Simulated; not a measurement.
# C4N4O4Ti: one molecule under many settings, part 2 of 2

Gaussian basis; the settings change from run to run.

**7. revPBE/def2-mTZVPP**

Contents of in.yaml:

```yaml
crystal:
  periodic: [false, false, false]
  atoms:
    - {symbol: O, position_ang: [-2.619585, -0.782174, 3.228391]}
    - {symbol: C, position_ang: [-1.900586, -0.566396, 2.343375]}
    - {symbol: N, position_ang: [-1.154404, -0.342261, 1.424843]}
    - {symbol: Ti, position_ang: [0.003318, -0.000522, 0.001345]}
    - {symbol: N, position_ang: [0.457202, 1.809845, -0.010795]}
    - {symbol: C, position_ang: [0.743716, 2.979691, -0.019883]}
    - {symbol: O, position_ang: [1.020081, 4.106781, -0.028580]}
    - {symbol: N, position_ang: [1.548914, -1.028500, 0.196040]}
    - {symbol: C, position_ang: [2.544110, -1.695237, 0.321607]}
    - {symbol: O, position_ang: [3.503084, -2.337504, 0.442596]}
    - {symbol: N, position_ang: [-0.838857, -0.441665, -1.604763]}
    - {symbol: C, position_ang: [-1.381744, -0.729701, -2.640637]}
    - {symbol: O, position_ang: [-1.904847, -1.007057, -3.638739]}
basis:
  gaussian: {orbitals: def2-mTZVPP}
hamiltonian: {xc: {name: revPBE}}
output: {forces: true}
```

Command:

```sh
$ dft run in.yaml --threads 4 --pin off --events-out ev --progress --plain --max-ram 46080MiB --backend cuda --devices 0, --max-vram 37GiB
```

The program printed, cut to the lines that bear on the results:

```text
Functional definition: revPBE
  name "revPBE"
  cite "Zhang & Yang, Phys. Rev. Lett. 80, 890 (1998) doi:10.1103/PhysRevLett.80.890"
  cite "Perdew, Burke & Ernzerhof, Phys. Rev. Lett. 77, 3865 (1996) doi:10.1103/PhysRevLett.77.3865"
[...]
2298 factors; their error is unknown
[...]
mean field -41416.28641294 eV, -1522.0204527084 hartree, gradient 1.6e-5 eV, S^2 0.000000; 0 other end points of the search recorded, 0 dependent functions left out
[...]
reference -41416.28648293 eV, -1522.0204552803 hartree; 53, 53 occupied and 248, 248 virtual orbitals, 2298 factors
Total energy: -41416.28648293 eV, -1522.0204552803 hartree
Atom 0 at    -2.619585    -0.782174     3.228391 Å, force    -1.284162    -0.385170     1.580602 eV/Å
Atom 1 at    -1.900586    -0.566396     2.343375 Å, force     0.396052     0.118685    -0.487432 eV/Å
[...]
Atom 3 at     0.003318    -0.000522     0.001345 Å, force     0.000653     0.000794     0.000056 eV/Å
Atom 4 at     0.457202     1.809845    -0.010795 Å, force    -0.126520    -0.533667     0.004906 eV/Å
Atom 5 at     0.743716     2.979691    -0.019883 Å, force    -0.152582    -0.620715     0.004714 eV/Å
Atom 6 at     1.020081     4.106781    -0.028580 Å, force     0.493981     2.012827    -0.015444 eV/Å
Atom 7 at     1.548914    -1.028500     0.196040 Å, force    -0.451521     0.305768    -0.057111 eV/Å
Atom 8 at     2.544110    -1.695237     0.321607 Å, force    -0.528427     0.353567    -0.066651 eV/Å
Atom 9 at     3.503084    -2.337504     0.442596 Å, force     1.712918    -1.146852     0.216095 eV/Å
Atom 10 at    -0.838857    -0.441665    -1.604763 Å, force     0.246691     0.133097     0.471075 eV/Å
Atom 11 at    -1.381744    -0.729701    -2.640637 Å, force     0.288190     0.152640     0.549819 eV/Å
Atom 12 at    -1.904847    -1.007057    -3.638739 Å, force    -0.934314    -0.495178    -1.782678 eV/Å
Dipole moment:     0.000420     0.000509     0.000050 e Å
```

It took 1.9 s on 1 × H100 (card shared with other runs) with 4 threads of AMD EPYC 7R13, shared host.

Largest force 2.073 eV/Å, dipole 0.00 D.

**8. B97M-V/pcseg-2**

Set apart from the defaults: high accuracy.

Changes to in.yaml since step 7:

```diff
@@ -17,4 +17,5 @@
 basis:
-  gaussian: {orbitals: def2-mTZVPP}
-hamiltonian: {xc: {name: revPBE}}
+  gaussian: {orbitals: pcseg-2}
+hamiltonian: {xc: {name: B97M-V}}
+accuracy: high
 output: {forces: true}
```

Same command.

The program printed, cut to the lines that bear on the results:

```text
Functional definition: B97M-V
  name "B97M-V"
  cite "Mardirossian & Head-Gordon, J. Chem. Phys. 142, 074111 (2015) doi:10.1063/1.4907719"
  cite "Becke, J. Chem. Phys. 107, 8554 (1997) doi:10.1063/1.475007"
  cite "Vydrov & Van Voorhis, J. Chem. Phys. 133, 244103 (2010) doi:10.1063/1.3521275"
  # Of w^i u^j: cxij and so on, Table III.
[...]
  gx(w, u) = cx00 + cx01*u + cx02*u^2 + (cx10 + cx11*u)*w
  gss(w, u) = css00 + css02*u^2 + css10*w + (css32*w^3 + css42*w^4)*u^2
  gos(w, u) = cos00 + cos01*u + cos03*u^3 + cos10*w + cos32*w^3*u^2
[...]
      + integral(e_c_pw_mod_opposite_spin*gos(b97_w_opposite, b97_u_opposite)) + vv10(b, c)
7107 factors; integrals over basis functions are off by at most 1.6e-8 eV
[...]
mean field -41414.83920772 eV, -1521.9672688976 hartree, gradient 1.7e-8 eV, S^2 0.000000; 0 other end points of the search recorded, 0 dependent functions left out
[...]
Atom 3 at     0.003318    -0.000522     0.001345 Å, force     0.000516     0.000629     0.000037 eV/Å
Atom 4 at     0.457202     1.809845    -0.010795 Å, force     0.110411     0.448120    -0.003354 eV/Å
Atom 5 at     0.743716     2.979691    -0.019883 Å, force    -0.035699    -0.147275     0.001214 eV/Å
Atom 6 at     1.020081     4.106781    -0.028580 Å, force     0.005807     0.021990    -0.000096 eV/Å
Atom 7 at     1.548914    -1.028500     0.196040 Å, force     0.381693    -0.255077     0.048135 eV/Å
Atom 8 at     2.544110    -1.695237     0.321607 Å, force    -0.125098     0.084135    -0.015793 eV/Å
Atom 9 at     3.503084    -2.337504     0.442596 Å, force     0.018985    -0.012378     0.002377 eV/Å
Atom 10 at    -0.838857    -0.441665    -1.604763 Å, force    -0.208140    -0.110123    -0.397069 eV/Å
Atom 11 at    -1.381744    -0.729701    -2.640637 Å, force     0.068266     0.036454     0.130284 eV/Å
Atom 12 at    -1.904847    -1.007057    -3.638739 Å, force    -0.010306    -0.005266    -0.019612 eV/Å
Dipole moment:     0.000405     0.000489     0.000048 e Å
```

It took 12 s on 1 × H100 (card shared with other runs) with 4 threads of AMD EPYC 7R13, shared host; peak host memory 2.1 GiB.

Largest force 0.462 eV/Å, dipole 0.00 D.

**9. SVWN5/aug-cc-pVDZ**

Set apart from the defaults: charge +1, multiplicity 2, restricted open-shell orbitals, coordinates scaled by 0.96, the search for lower states set to full.

Contents of in.yaml:

```yaml
crystal:
  periodic: [false, false, false]
  atoms:
    - {symbol: O, position_ang: [-2.514801, -0.750887, 3.099255]}
    - {symbol: C, position_ang: [-1.824563, -0.543740, 2.249640]}
    - {symbol: N, position_ang: [-1.108228, -0.328571, 1.367850]}
    - {symbol: Ti, position_ang: [0.003185, -0.000501, 0.001291]}
    - {symbol: N, position_ang: [0.438914, 1.737451, -0.010363]}
    - {symbol: C, position_ang: [0.713967, 2.860503, -0.019087]}
    - {symbol: O, position_ang: [0.979277, 3.942510, -0.027437]}
    - {symbol: N, position_ang: [1.486957, -0.987360, 0.188199]}
    - {symbol: C, position_ang: [2.442345, -1.627427, 0.308743]}
    - {symbol: O, position_ang: [3.362960, -2.244004, 0.424893]}
    - {symbol: N, position_ang: [-0.805303, -0.423998, -1.540572]}
    - {symbol: C, position_ang: [-1.326474, -0.700513, -2.535011]}
    - {symbol: O, position_ang: [-1.828653, -0.966774, -3.493189]}
basis:
  gaussian: {orbitals: aug-cc-pVDZ}
total_charge: 1
magnetization: {spin_polarized: false, initial_magnetization: 1}
hamiltonian: {xc: {name: SVWN5}}
scf: {lower_state_search: full}
output: {forces: true}
```

Same command.

The program printed, cut to the lines that bear on the results:

```text
Functional definition: SVWN5
  name "SVWN5"
  cite "Dirac, Proc. Camb. Phil. Soc. 26, 376 (1930) doi:10.1017/S0305004100016108"
  cite "Slater, Phys. Rev. 81, 385 (1951) doi:10.1103/PhysRev.81.385"
  cite "Vosko, Wilk & Nusair, Can. J. Phys. 58, 1200 (1980) doi:10.1139/p80-159"
[...]
2988 factors; their error is unknown
[...]
mean field -41211.31819525 eV, -1514.4880096405 hartree, gradient 2.6e-6 eV, S^2 0.750000; 28 other end points of the search recorded, 0 dependent functions left out
[...]
reference -41211.31829494 eV, -1514.4880133041 hartree; 53, 52 occupied and 282, 283 virtual orbitals, 2988 factors
Total energy: -41211.31829494 eV, -1514.4880133041 hartree
Atom 0 at    -2.514801    -0.750887     3.099255 Å, force    -4.178505    -1.254499     5.141126 eV/Å
Atom 1 at    -1.824563    -0.543740     2.249640 Å, force    -0.781363    -0.232589     0.968885 eV/Å
[...]
Atom 3 at     0.003185    -0.000501     0.001291 Å, force     0.000942     0.004091     0.000220 eV/Å
Atom 4 at     0.438914     1.737451    -0.010363 Å, force    -1.458998    -5.667895     0.037064 eV/Å
Atom 5 at     0.713967     2.860503    -0.019087 Å, force     0.297329     1.230669    -0.009758 eV/Å
Atom 6 at     0.979277     3.942510    -0.027437 Å, force     1.607097     6.548274    -0.050420 eV/Å
Atom 7 at     1.486957    -0.987360     0.188199 Å, force    -4.876119     3.178983    -0.612397 eV/Å
Atom 8 at     2.442345    -1.627427     0.308743 Å, force     1.043969    -0.704335     0.131859 eV/Å
Atom 9 at     3.362960    -2.244004     0.424893 Å, force     5.572638    -3.730396     0.703014 eV/Å
Atom 10 at    -0.805303    -0.423998    -1.540572 Å, force     2.701027     1.423723     4.994349 eV/Å
Atom 11 at    -1.326474    -0.700513    -2.535011 Å, force    -0.566939    -0.300084    -1.091713 eV/Å
Atom 12 at    -1.828653    -0.966774    -3.493189 Å, force    -3.040507    -1.612198    -5.798324 eV/Å
Dipole moment:     0.000088     0.000404     0.000020 e Å
```

It took 43 s on 1 × H100 (card shared with other runs) with 4 threads of AMD EPYC 7R13, shared host.

Largest force 6.743 eV/Å.

**10. HSE06/x2c-TZVPPall**

Set apart from the defaults: atoms shaken by 0.08 Å, high accuracy.

Contents of in.yaml:

```yaml
crystal:
  periodic: [false, false, false]
  atoms:
    - {symbol: O, position_ang: [-2.689174, -0.820157, 3.147958]}
    - {symbol: C, position_ang: [-1.744966, -0.438751, 2.209437]}
    - {symbol: N, position_ang: [-1.253338, -0.273052, 1.320924]}
    - {symbol: Ti, position_ang: [-0.119427, -0.034198, -0.012075]}
    - {symbol: N, position_ang: [0.476041, 1.803876, -0.130522]}
    - {symbol: C, position_ang: [0.711143, 3.027185, 0.038491]}
    - {symbol: O, position_ang: [1.090519, 4.083111, 0.020765]}
    - {symbol: N, position_ang: [1.501924, -0.982084, 0.240828]}
    - {symbol: C, position_ang: [2.565027, -1.598827, 0.378174]}
    - {symbol: O, position_ang: [3.440659, -2.272286, 0.554774]}
    - {symbol: N, position_ang: [-0.796304, -0.451569, -1.666662]}
    - {symbol: C, position_ang: [-1.386095, -0.689651, -2.710136]}
    - {symbol: O, position_ang: [-1.901075, -0.865428, -3.600215]}
basis:
  gaussian: {orbitals: x2c-TZVPPall}
hamiltonian: {xc: {name: HSE06}}
accuracy: high
```

Same command.

The program printed, cut to the lines that bear on the results:

```text
Functional definition: HSE06
  name "HSE06"
  cite "Heyd, Scuseria & Ernzerhof, J. Chem. Phys. 118, 8207 (2003) doi:10.1063/1.1564060"
  cite "Krukau, Vydrov, Izmaylov & Scuseria, J. Chem. Phys. 125, 224106 (2006) doi:10.1063/1.2404663"
  cite "Heyd & Scuseria, J. Chem. Phys. 120, 7274 (2004) doi:10.1063/1.1668634"
  cite "Ernzerhof & Perdew, J. Chem. Phys. 109, 3313 (1998) doi:10.1063/1.476928"
  cite "Perdew, Burke & Ernzerhof, Phys. Rev. Lett. 77, 3865 (1996) doi:10.1103/PhysRevLett.77.3865"
  parent pbe
[...]
  # The whole range is PBE's own exchange, as in plane waves. The composition of these papers is wPBEh.
[...]
7146 factors; integrals over basis functions are off by at most 4.3e-7 eV
168 factors; integrals over basis functions are off by at most 2.1e-9 eV
[...]
mean field -41521.56401506 eV, -1525.8893332266 hartree, gradient 1.5e-8 eV, S^2 0.000000; 0 other end points of the search recorded, 0 dependent functions left out
reference -41521.56402028 eV, -1525.8893334185 hartree; 53, 53 occupied and 383, 383 virtual orbitals, 7146 factors
Total energy: -41521.56402028 eV, -1525.8893334185 hartree
Relativity: scalar
```

It took 10 s on 1 × H100 (card shared with other runs) with 4 threads of AMD EPYC 7R13, shared host; peak host memory 1.7 GiB.

**11. The runs in one table**

```csv
level,charge,multiplicity,geometry,functions,energy (eV),time
PBE0-DH/cc-pVTZ,0,1,"relaxed, point charge",428,-41396.865,4.3 s
BLYP/6-31G,0,1,"relaxed, point charge",137,-41408.032,2.2 s
wPBEh/x2c-TZVPPall,0,1,relaxed,436,-41530.429,7.5 s
MP2/def2-SVPD,0,1,relaxed,286,-41334.223,6 s
HSE06/def2-TZVP,0,1,relaxed,417,-41397.662,2.4 s
revPBE/def2-mTZVPP,0,1,relaxed,301,-41416.286,1.9 s
B97M-V/pcseg-2,0,1,relaxed,416,-41414.839,12 s
SVWN5/aug-cc-pVDZ,1,2,scaled,335,-41211.318,43 s
HSE06/x2c-TZVPPall,0,1,shaken,436,-41521.564,10 s
```

**12. Outcome**

This closing draws on all 2 parts.

```
                                         quantity                      value
                                             runs                          9
                                         quickest  revPBE/def2-mTZVPP, 1.9 s
                                          slowest    SVWN5/aug-cc-pVDZ, 43 s
spread of total energies, same state and geometry                   196.2 eV
                  dipole, same state and geometry             0.00 to 0.00 D
```

In words: SVWN5/aug-cc-pVDZ took 23 times as long as revPBE/def2-mTZVPP. The jobs differ in tasks and options as well as level. Total energies at one charge and spin differ by 196 eV between levels, so only differences within one level mean anything. Some of these runs are scalar-relativistic and others not, which shifts the totals of all-electron atoms past neon by eV; core potentials, where a basis has them, take the core out of the total altogether. At the PBE0-D4/def2-TZVP geometry and in the same state, runs without warnings or point charges leave forces up to 2.08 eV/Å (MP2/def2-SVPD).
